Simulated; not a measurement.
# GeSO (singlet): PBE, r2SCAN, PBE0, B3LYP, wB97M-V, B2PLYP over vertical spin and charge gaps and displaced geometries, cc-pVDZ, part 2 of 3

Gaussian basis; cc-pVDZ, all electrons in the functionals, frozen cores in the correlation of double hybrids and RPA.

## 15. PBE0, displaced geometry v1

File in.yaml:

```yaml
crystal:
  periodic: [false, false, false]
  atoms:
    - {symbol: Ge, position_ang: [-0.006026, 0.112738, 0.750092]}
    - {symbol: S, position_ang: [-0.006859, 0.315664, -1.420260]}
    - {symbol: O, position_ang: [0.041105, -1.144483, -0.559152]}
basis:
  gaussian: {orbitals: cc-pVDZ}
hamiltonian: {xc: {name: PBE0}}
output: {forces: true, orbitals: {seedname: orbitals}}
```

The run is started by

```
> dft run in.yaml --threads 1 --pin off --events-out ev --progress --plain --max-ram 2393MiB
```

The program printed, cut to the lines that bear on the results:

```text
Functional definition: PBE0
  name "PBE0"
  cite "Adamo & Barone, J. Chem. Phys. 110, 6158 (1999) doi:10.1063/1.478522"
  cite "Perdew, Burke & Ernzerhof, Phys. Rev. Lett. 77, 3865 (1996) doi:10.1103/PhysRevLett.77.3865"
  parent pbe
[...]
648 factors; integrals over basis functions are off by at most 8.9e-4 eV
[...]
reference -69385.96646309 eV, -2549.8872360213 hartree; 28, 28 occupied and 31, 31 virtual orbitals, 648 factors
Total energy: -69385.96646309 eV, -2549.8872360213 hartree
Atom 0 at    -0.006026     0.112738     0.750092 Å, force    -0.011891     0.313207     0.378557 eV/Å
Atom 1 at    -0.006859     0.315664    -1.420260 Å, force    -0.071473     2.179737    -1.330587 eV/Å
Atom 2 at     0.041105    -1.144483    -0.559152 Å, force     0.083364    -2.492944     0.952030 eV/Å
Dipole moment:    -0.011520     0.287413     0.561332 e Å
```

It took 1.5 s on 1 thread of Intel Xeon 6975P-C, shared host.

From charge 0, singlet: +0.114 eV.

## 16. PBE0, displaced geometry v2

File in.yaml:

```yaml
crystal:
  periodic: [false, false, false]
  atoms:
    - {symbol: Ge, position_ang: [0.055497, 0.115135, 0.736471]}
    - {symbol: S, position_ang: [-0.109377, 0.342577, -1.411135]}
    - {symbol: O, position_ang: [-0.032757, -1.209303, -0.515594]}
basis:
  gaussian: {orbitals: cc-pVDZ}
hamiltonian: {xc: {name: PBE0}}
output: {forces: true, orbitals: {seedname: orbitals}}
```

The command is unchanged.

The program printed, cut to the lines that bear on the results:

```text
Functional definition: PBE0
  name "PBE0"
  cite "Adamo & Barone, J. Chem. Phys. 110, 6158 (1999) doi:10.1063/1.478522"
  cite "Perdew, Burke & Ernzerhof, Phys. Rev. Lett. 77, 3865 (1996) doi:10.1103/PhysRevLett.77.3865"
  parent pbe
[...]
649 factors; integrals over basis functions are off by at most 7.6e-4 eV
[...]
reference -69386.09687261 eV, -2549.8920284828 hartree; 28, 28 occupied and 31, 31 virtual orbitals, 649 factors
Total energy: -69386.09687261 eV, -2549.8920284828 hartree
Atom 0 at     0.055497     0.115135     0.736471 Å, force     0.038356    -0.039942     0.500537 eV/Å
Atom 1 at    -0.109377     0.342577    -1.411135 Å, force    -0.052000     0.344192    -0.658026 eV/Å
Atom 2 at    -0.032757    -1.209303    -0.515594 Å, force     0.013644    -0.304250     0.157489 eV/Å
Dipole moment:     0.037564     0.330814     0.516416 e Å
```

Wall time 1.3 s (1 thread of Intel Xeon 6975P-C, shared host).

From charge 0, singlet: -0.017 eV.

## 17. B3LYP, charge 0, singlet

File in.yaml:

```yaml
crystal:
  periodic: [false, false, false]
  atoms:
    - {symbol: Ge, position_ang: [0.000000, 0.114171, 0.740003]}
    - {symbol: S, position_ang: [0.000000, 0.333240, -1.419196]}
    - {symbol: O, position_ang: [0.000000, -1.186217, -0.515475]}
basis:
  gaussian: {orbitals: cc-pVDZ}
hamiltonian: {xc: {name: B3LYP}}
```

The command is unchanged.

The program printed, cut to the lines that bear on the results:

```text
Functional definition: B3LYP
  name "B3LYP"
  cite "Stephens, Devlin, Chabalowski & Frisch, J. Phys. Chem. 98, 11623 (1994) doi:10.1021/j100096a001"
  cite "Becke, Phys. Rev. A 38, 3098 (1988) doi:10.1103/PhysRevA.38.3098"
  cite "Lee, Yang & Parr, Phys. Rev. B 37, 785 (1988) doi:10.1103/PhysRevB.37.785"
  cite "Vosko, Wilk & Nusair, Can. J. Phys. 58, 1200 (1980) doi:10.1139/p80-159"
[...]
649 factors; integrals over basis functions are off by at most 8.0e-4 eV
[...]
mean field -69400.77570116 eV, -2550.4314654822 hartree, gradient 1.9e-5 eV, S^2 0.000000; 0 other end points of the search recorded, 0 dependent functions left out
reference -69400.77588118 eV, -2550.4314720979 hartree; 28, 28 occupied and 31, 31 virtual orbitals, 649 factors
Total energy: -69400.77588118 eV, -2550.4314720979 hartree
```

Run time: 1.1 s. Hardware: 1 thread of Intel Xeon 6975P-C, shared host.

## 18. B3LYP, charge 0, triplet

Edit in.yaml of step 17 so:

```diff
@@ -8,2 +8,3 @@
   gaussian: {orbitals: cc-pVDZ}
+magnetization: {spin_polarized: true, initial_magnetization: 2}
 hamiltonian: {xc: {name: B3LYP}}
```

Same command.

The program printed, cut to the lines that bear on the results:

```text
Functional definition: B3LYP
  name "B3LYP"
  cite "Stephens, Devlin, Chabalowski & Frisch, J. Phys. Chem. 98, 11623 (1994) doi:10.1021/j100096a001"
  cite "Becke, Phys. Rev. A 38, 3098 (1988) doi:10.1103/PhysRevA.38.3098"
  cite "Lee, Yang & Parr, Phys. Rev. B 37, 785 (1988) doi:10.1103/PhysRevB.37.785"
  cite "Vosko, Wilk & Nusair, Can. J. Phys. 58, 1200 (1980) doi:10.1139/p80-159"
[...]
649 factors; integrals over basis functions are off by at most 8.0e-4 eV
[...]
mean field -69398.70135616 eV, -2550.3552347097 hartree, gradient 1.4e-6 eV, S^2 2.005994; 5 other end points of the search recorded, 0 dependent functions left out
reference -69398.70154229 eV, -2550.3552415496 hartree; 29, 27 occupied and 30, 32 virtual orbitals, 649 factors
Total energy: -69398.70154229 eV, -2550.3552415496 hartree
```

It took 6 s on 1 thread of Intel Xeon 6975P-C, shared host.

From the report: ⟨S²⟩ of the determinant 2.006 (pure triplet: 2.00).

From charge 0, singlet: +2.074 eV.

## 19. B3LYP, charge 1, doublet

Edit in.yaml of step 18 so:

```diff
@@ -8,3 +8,4 @@
   gaussian: {orbitals: cc-pVDZ}
-magnetization: {spin_polarized: true, initial_magnetization: 2}
+total_charge: 1
+magnetization: {spin_polarized: true, initial_magnetization: 1}
 hamiltonian: {xc: {name: B3LYP}}
```

Same command.

The program printed, cut to the lines that bear on the results:

```text
Functional definition: B3LYP
  name "B3LYP"
  cite "Stephens, Devlin, Chabalowski & Frisch, J. Phys. Chem. 98, 11623 (1994) doi:10.1021/j100096a001"
  cite "Becke, Phys. Rev. A 38, 3098 (1988) doi:10.1103/PhysRevA.38.3098"
  cite "Lee, Yang & Parr, Phys. Rev. B 37, 785 (1988) doi:10.1103/PhysRevB.37.785"
  cite "Vosko, Wilk & Nusair, Can. J. Phys. 58, 1200 (1980) doi:10.1139/p80-159"
[...]
648 factors; integrals over basis functions are off by at most 8.0e-4 eV
[...]
mean field -69392.10813975 eV, -2550.1129384757 hartree, gradient 5.6e-5 eV, S^2 0.760218; 2 other end points of the search recorded, 0 dependent functions left out
reference -69392.10832560 eV, -2550.1129453054 hartree; 28, 27 occupied and 31, 32 virtual orbitals, 648 factors
Total energy: -69392.10832560 eV, -2550.1129453054 hartree
```

It took 3.4 s on 1 thread of Intel Xeon 6975P-C, shared host.

From the report: ⟨S²⟩ of the determinant 0.760 (pure doublet: 0.75).

From charge 0, singlet: +8.668 eV.

## 20. B3LYP, displaced geometry v1

File in.yaml:

```yaml
crystal:
  periodic: [false, false, false]
  atoms:
    - {symbol: Ge, position_ang: [-0.006026, 0.112738, 0.750092]}
    - {symbol: S, position_ang: [-0.006859, 0.315664, -1.420260]}
    - {symbol: O, position_ang: [0.041105, -1.144483, -0.559152]}
basis:
  gaussian: {orbitals: cc-pVDZ}
hamiltonian: {xc: {name: B3LYP}}
```

Launched as before.

The program printed, cut to the lines that bear on the results:

```text
Functional definition: B3LYP
  name "B3LYP"
  cite "Stephens, Devlin, Chabalowski & Frisch, J. Phys. Chem. 98, 11623 (1994) doi:10.1021/j100096a001"
  cite "Becke, Phys. Rev. A 38, 3098 (1988) doi:10.1103/PhysRevA.38.3098"
  cite "Lee, Yang & Parr, Phys. Rev. B 37, 785 (1988) doi:10.1103/PhysRevB.37.785"
  cite "Vosko, Wilk & Nusair, Can. J. Phys. 58, 1200 (1980) doi:10.1139/p80-159"
[...]
648 factors; integrals over basis functions are off by at most 8.9e-4 eV
[...]
mean field -69400.64194980 eV, -2550.4265502105 hartree, gradient 1.6e-5 eV, S^2 0.000000; 0 other end points of the search recorded, 0 dependent functions left out
reference -69400.64212783 eV, -2550.4265567530 hartree; 28, 28 occupied and 31, 31 virtual orbitals, 648 factors
Total energy: -69400.64212783 eV, -2550.4265567530 hartree
```

Run time: 1.1 s. Hardware: 1 thread of Intel Xeon 6975P-C, shared host.

From charge 0, singlet: +0.134 eV.

## 21. B3LYP, displaced geometry v2

File in.yaml:

```yaml
crystal:
  periodic: [false, false, false]
  atoms:
    - {symbol: Ge, position_ang: [0.055497, 0.115135, 0.736471]}
    - {symbol: S, position_ang: [-0.109377, 0.342577, -1.411135]}
    - {symbol: O, position_ang: [-0.032757, -1.209303, -0.515594]}
basis:
  gaussian: {orbitals: cc-pVDZ}
hamiltonian: {xc: {name: B3LYP}}
```

Launched as before.

The program printed, cut to the lines that bear on the results:

```text
Functional definition: B3LYP
  name "B3LYP"
  cite "Stephens, Devlin, Chabalowski & Frisch, J. Phys. Chem. 98, 11623 (1994) doi:10.1021/j100096a001"
  cite "Becke, Phys. Rev. A 38, 3098 (1988) doi:10.1103/PhysRevA.38.3098"
  cite "Lee, Yang & Parr, Phys. Rev. B 37, 785 (1988) doi:10.1103/PhysRevB.37.785"
  cite "Vosko, Wilk & Nusair, Can. J. Phys. 58, 1200 (1980) doi:10.1139/p80-159"
[...]
649 factors; integrals over basis functions are off by at most 7.6e-4 eV
[...]
mean field -69400.80357444 eV, -2550.4324898065 hartree, gradient 2.0e-5 eV, S^2 0.000000; 0 other end points of the search recorded, 0 dependent functions left out
reference -69400.80375510 eV, -2550.4324964457 hartree; 28, 28 occupied and 31, 31 virtual orbitals, 649 factors
Total energy: -69400.80375510 eV, -2550.4324964457 hartree
```

Wall time 1.1 s (1 thread of Intel Xeon 6975P-C, shared host).

From charge 0, singlet: -0.028 eV.

## 22. wB97M-V, charge 0, singlet

File in.yaml:

```yaml
crystal:
  periodic: [false, false, false]
  atoms:
    - {symbol: Ge, position_ang: [0.000000, 0.114171, 0.740003]}
    - {symbol: S, position_ang: [0.000000, 0.333240, -1.419196]}
    - {symbol: O, position_ang: [0.000000, -1.186217, -0.515475]}
basis:
  gaussian: {orbitals: cc-pVDZ}
hamiltonian: {xc: {name: wB97M-V}}
output: {forces: true, orbitals: {seedname: orbitals}}
```

The command is unchanged.

The program printed, cut to the lines that bear on the results:

```text
Functional definition: wB97M-V
  name "wB97M-V"
  cite "Mardirossian & Head-Gordon, J. Chem. Phys. 144, 214110 (2016) doi:10.1063/1.4952647"
  cite "Becke, J. Chem. Phys. 107, 8554 (1997) doi:10.1063/1.475007"
  cite "Vydrov & Van Voorhis, J. Chem. Phys. 133, 244103 (2010) doi:10.1063/1.3521275"
  # Of w^i u^j: cxij and so on, Table III.
[...]
  gx(w, u) = 1 - cx + cx01*u + cx10*w
[...]
reference -69395.14122009 eV, -2550.2244021223 hartree; 28, 28 occupied and 31, 31 virtual orbitals, 649 factors
Total energy: -69395.14122009 eV, -2550.2244021223 hartree
Atom 0 at     0.000000     0.114171     0.740003 Å, force    -0.000000     0.091868     0.584720 eV/Å
Atom 1 at     0.000000     0.333240    -1.419196 Å, force     0.000000     0.809546    -0.906003 eV/Å
Atom 2 at     0.000000    -1.186217    -0.515475 Å, force    -0.000000    -0.901414     0.321283 eV/Å
Dipole moment:     0.000000     0.327887     0.538423 e Å
```

It took 4.5 s on 1 thread of Intel Xeon 6975P-C, shared host.

## 23. wB97M-V, charge 0, triplet

Edit in.yaml of step 22 so:

```diff
@@ -8,2 +8,3 @@
   gaussian: {orbitals: cc-pVDZ}
+magnetization: {spin_polarized: true, initial_magnetization: 2}
 hamiltonian: {xc: {name: wB97M-V}}
```

Same command.

The program printed:

```text
Functional definition: wB97M-V
  name "wB97M-V"
  cite "Mardirossian & Head-Gordon, J. Chem. Phys. 144, 214110 (2016) doi:10.1063/1.4952647"
  cite "Becke, J. Chem. Phys. 107, 8554 (1997) doi:10.1063/1.475007"
  cite "Vydrov & Van Voorhis, J. Chem. Phys. 133, 244103 (2010) doi:10.1063/1.3521275"
  # Of w^i u^j: cxij and so on, Table III.
  parameter omega = 0.3/bohr
  parameter cx = 0.15
  parameter cx01 = 1.007
  parameter cx10 = 0.259
  parameter css00 = 0.443
  parameter css04 = -1.437
  parameter css10 = -4.535
  parameter css20 = -3.390
  parameter css43 = 4.278
  parameter cos00 = 1.000
  parameter cos10 = 1.358
  parameter cos20 = 2.924
  parameter cos21 = -8.812
  parameter cos60 = -1.390
  parameter cos61 = 9.142
  parameter b = 6.0
  parameter c = 0.01
  gx(w, u) = 1 - cx + cx01*u + cx10*w
  gss(w, u) = css00 + css04*u^4 + css10*w + css20*w^2 + css43*w^4*u^3
  gos(w, u) = cos00 + cos10*w + (cos20 + cos21*u)*w^2 + (cos60 + cos61*u)*w^6
  exchange = spin_sum(e_x_unif_sr(omega)*gx(b97_w, b97_u_x)) + cx*exact_x_sr(omega) + exact_x_lr(omega)
  correlation = spin_sum(e_c_pw_mod_same_spin*gss(b97_w, b97_u_same))
      + integral(e_c_pw_mod_opposite_spin*gos(b97_w_opposite, b97_u_opposite)) + vv10(b, c)
649 factors; integrals over basis functions are off by at most 8.0e-4 eV
157 factors; integrals over basis functions are off by at most 3.3e-6 eV
mean field evaluation 1: about -69388.0359 eV, gradient 3.1e1 eV
mean field evaluation 2: about -69379.5425 eV, gradient 5.7e1 eV
mean field evaluation 4: about -69392.2017 eV, gradient 1.6e0 eV
mean field evaluation 8: about -69392.2797 eV, gradient 2.7e-1 eV
mean field evaluation 16: about -69392.2843 eV, gradient 1.1e-2 eV
mean field evaluation 32: about -69392.3151 eV, gradient 1.3e0 eV
mean field -69392.92811509 eV, -2550.1430720136 hartree, gradient 2.6e-5 eV, S^2 2.005499; 4 other end points of the search recorded, 0 dependent functions left out
the calculation of the forces begins
reference -69392.92814257 eV, -2550.1430730234 hartree; 29, 27 occupied and 30, 32 virtual orbitals, 649 factors
Total energy: -69392.92814257 eV, -2550.1430730234 hartree
Atom 0 at     0.000000     0.114171     0.740003 Å, force    -0.000000     1.918266     5.769536 eV/Å
Atom 1 at     0.000000     0.333240    -1.419196 Å, force     0.000000    -2.643154    -1.780650 eV/Å
Atom 2 at     0.000000    -1.186217    -0.515475 Å, force    -0.000000     0.724888    -3.988886 eV/Å
Dipole moment:     0.000000     0.261819    -0.267816 e Å
```

Wall time 18 s (1 thread of Intel Xeon 6975P-C, shared host); peak memory 0.29 GiB.

From the report: ⟨S²⟩ of the determinant 2.005 (pure triplet: 2.00).

From charge 0, singlet: +2.213 eV.

## 24. wB97M-V, charge 1, doublet

Edit in.yaml of step 23 so:

```diff
@@ -8,4 +8,5 @@
   gaussian: {orbitals: cc-pVDZ}
-magnetization: {spin_polarized: true, initial_magnetization: 2}
+total_charge: 1
+magnetization: {spin_polarized: true, initial_magnetization: 1}
 hamiltonian: {xc: {name: wB97M-V}}
-output: {forces: true, orbitals: {seedname: orbitals}}
+output: {orbitals: {seedname: orbitals}}
```

Launched as before.

The program printed, cut to the lines that bear on the results:

```text
Functional definition: wB97M-V
  name "wB97M-V"
  cite "Mardirossian & Head-Gordon, J. Chem. Phys. 144, 214110 (2016) doi:10.1063/1.4952647"
  cite "Becke, J. Chem. Phys. 107, 8554 (1997) doi:10.1063/1.475007"
  cite "Vydrov & Van Voorhis, J. Chem. Phys. 133, 244103 (2010) doi:10.1063/1.3521275"
  # Of w^i u^j: cxij and so on, Table III.
[...]
  gx(w, u) = 1 - cx + cx01*u + cx10*w
[...]
648 factors; integrals over basis functions are off by at most 8.0e-4 eV
157 factors; integrals over basis functions are off by at most 3.3e-6 eV
[...]
mean field -69386.41972784 eV, -2549.9038931936 hartree, gradient 1.8e-5 eV, S^2 0.758801; 3 other end points of the search recorded, 0 dependent functions left out
reference -69386.41975700 eV, -2549.9038942651 hartree; 28, 27 occupied and 31, 32 virtual orbitals, 648 factors
Total energy: -69386.41975700 eV, -2549.9038942651 hartree
```

Wall time 15 s (1 thread of Intel Xeon 6975P-C, shared host); peak memory 0.29 GiB.

From the report: ⟨S²⟩ of the determinant 0.759 (pure doublet: 0.75).

From charge 0, singlet: +8.721 eV.

## 25. wB97M-V, displaced geometry v1

File in.yaml:

```yaml
crystal:
  periodic: [false, false, false]
  atoms:
    - {symbol: Ge, position_ang: [-0.006026, 0.112738, 0.750092]}
    - {symbol: S, position_ang: [-0.006859, 0.315664, -1.420260]}
    - {symbol: O, position_ang: [0.041105, -1.144483, -0.559152]}
basis:
  gaussian: {orbitals: cc-pVDZ}
hamiltonian: {xc: {name: wB97M-V}}
output: {forces: true, orbitals: {seedname: orbitals}}
```

Same command.

The program printed, cut to the lines that bear on the results:

```text
Functional definition: wB97M-V
  name "wB97M-V"
  cite "Mardirossian & Head-Gordon, J. Chem. Phys. 144, 214110 (2016) doi:10.1063/1.4952647"
  cite "Becke, J. Chem. Phys. 107, 8554 (1997) doi:10.1063/1.475007"
  cite "Vydrov & Van Voorhis, J. Chem. Phys. 133, 244103 (2010) doi:10.1063/1.3521275"
  # Of w^i u^j: cxij and so on, Table III.
[...]
  gx(w, u) = 1 - cx + cx01*u + cx10*w
[...]
reference -69395.02360941 eV, -2550.2200800094 hartree; 28, 28 occupied and 31, 31 virtual orbitals, 648 factors
Total energy: -69395.02360941 eV, -2550.2200800094 hartree
Atom 0 at    -0.006026     0.112738     0.750092 Å, force    -0.006158     0.155345     0.279312 eV/Å
Atom 1 at    -0.006859     0.315664    -1.420260 Å, force    -0.073067     2.233096    -1.418153 eV/Å
Atom 2 at     0.041105    -1.144483    -0.559152 Å, force     0.079224    -2.388440     1.138841 eV/Å
Dipole moment:    -0.012048     0.301686     0.573771 e Å
```

It took 4.4 s on 1 thread of Intel Xeon 6975P-C, shared host.

From charge 0, singlet: +0.118 eV.

## 26. wB97M-V, displaced geometry v2

File in.yaml:

```yaml
crystal:
  periodic: [false, false, false]
  atoms:
    - {symbol: Ge, position_ang: [0.055497, 0.115135, 0.736471]}
    - {symbol: S, position_ang: [-0.109377, 0.342577, -1.411135]}
    - {symbol: O, position_ang: [-0.032757, -1.209303, -0.515594]}
basis:
  gaussian: {orbitals: cc-pVDZ}
hamiltonian: {xc: {name: wB97M-V}}
output: {forces: true, orbitals: {seedname: orbitals}}
```

The command is unchanged.

The program printed, cut to the lines that bear on the results:

```text
Functional definition: wB97M-V
  name "wB97M-V"
  cite "Mardirossian & Head-Gordon, J. Chem. Phys. 144, 214110 (2016) doi:10.1063/1.4952647"
  cite "Becke, J. Chem. Phys. 107, 8554 (1997) doi:10.1063/1.475007"
  cite "Vydrov & Van Voorhis, J. Chem. Phys. 133, 244103 (2010) doi:10.1063/1.3521275"
  # Of w^i u^j: cxij and so on, Table III.
[...]
  gx(w, u) = 1 - cx + cx01*u + cx10*w
[...]
reference -69395.15464035 eV, -2550.2248953077 hartree; 28, 28 occupied and 31, 31 virtual orbitals, 649 factors
Total energy: -69395.15464035 eV, -2550.2248953077 hartree
Atom 0 at     0.055497     0.115135     0.736471 Å, force     0.032115    -0.194203     0.407704 eV/Å
Atom 1 at    -0.109377     0.342577    -1.411135 Å, force    -0.056178     0.359010    -0.711811 eV/Å
Atom 2 at    -0.032757    -1.209303    -0.515594 Å, force     0.024063    -0.164807     0.304108 eV/Å
Dipole moment:     0.038439     0.345627     0.528952 e Å
```

It took 4.4 s on 1 thread of Intel Xeon 6975P-C, shared host.

From charge 0, singlet: -0.013 eV.

## 27. B2PLYP, charge 0, singlet

File in.yaml:

```yaml
crystal:
  periodic: [false, false, false]
  atoms:
    - {symbol: Ge, position_ang: [0.000000, 0.114171, 0.740003]}
    - {symbol: S, position_ang: [0.000000, 0.333240, -1.419196]}
    - {symbol: O, position_ang: [0.000000, -1.186217, -0.515475]}
basis:
  gaussian: {orbitals: cc-pVDZ}
hamiltonian: {xc: {name: B2PLYP}}
correlation: {electrons: outside_noble_gas}
```

The command is unchanged.

The program printed, cut to the lines that bear on the results:

```text
Functional definition: B2PLYP
  name "B2PLYP"
  cite "Grimme, J. Chem. Phys. 124, 034108 (2006) doi:10.1063/1.2148954"
  cite "Becke, Phys. Rev. A 38, 3098 (1988) doi:10.1103/PhysRevA.38.3098"
  cite "Lee, Yang & Parr, Phys. Rev. B 37, 785 (1988) doi:10.1103/PhysRevB.37.785"
[...]
649 factors; integrals over basis functions are off by at most 8.0e-4 eV
[...]
mean field -69378.75007168 eV, -2549.6220385284 hartree, gradient 2.3e-6 eV, S^2 0.000000; 0 other end points of the search recorded, 0 dependent functions left out
20 core orbitals not correlated: weight in the atoms' cores, before any rotation towards them, 0.993 or more for the frozen orbitals, at most 0.010 for the correlated occupied ones
reference -69378.75018531 eV, -2549.6220427043 hartree; 8, 8 occupied and 31, 31 virtual orbitals, 649 factors
second order -13.62777681 eV of doubles, -0.00000000 eV of singles
Total energy: -69382.42968505 eV, -2549.7572618256 hartree
```

It took 1.5 s on 1 thread of Intel Xeon 6975P-C, shared host.

## 28. B2PLYP, charge 0, triplet

Edit in.yaml of step 27 so:

```diff
@@ -8,2 +8,3 @@
   gaussian: {orbitals: cc-pVDZ}
+magnetization: {spin_polarized: true, initial_magnetization: 2}
 hamiltonian: {xc: {name: B2PLYP}}
```

Same command.

The program printed, cut to the lines that bear on the results:

```text
Functional definition: B2PLYP
  name "B2PLYP"
  cite "Grimme, J. Chem. Phys. 124, 034108 (2006) doi:10.1063/1.2148954"
  cite "Becke, Phys. Rev. A 38, 3098 (1988) doi:10.1103/PhysRevA.38.3098"
  cite "Lee, Yang & Parr, Phys. Rev. B 37, 785 (1988) doi:10.1103/PhysRevB.37.785"
[...]
649 factors; integrals over basis functions are off by at most 8.0e-4 eV
[...]
mean field -69376.77441418 eV, -2549.5494344543 hartree, gradient 2.3e-6 eV, S^2 2.014452; 6 other end points of the search recorded, 0 dependent functions left out
20 core orbitals not correlated: weight in the atoms' cores, before any rotation towards them, 0.972 or more for the frozen orbitals, at most 0.030 for the correlated occupied ones
reference -69376.77453161 eV, -2549.5494387700 hartree; 9, 7 occupied and 30, 32 virtual orbitals, 649 factors
second order -13.27794327 eV of doubles, -0.00000000 eV of singles
Total energy: -69380.35957630 eV, -2549.6811867321 hartree
```

It took 8.5 s on 1 thread of Intel Xeon 6975P-C, shared host.

From the report: ⟨S²⟩ of the determinant 2.014 (pure triplet: 2.00).

From charge 0, singlet: +2.070 eV.

(Part 2 of 3 ends here.)
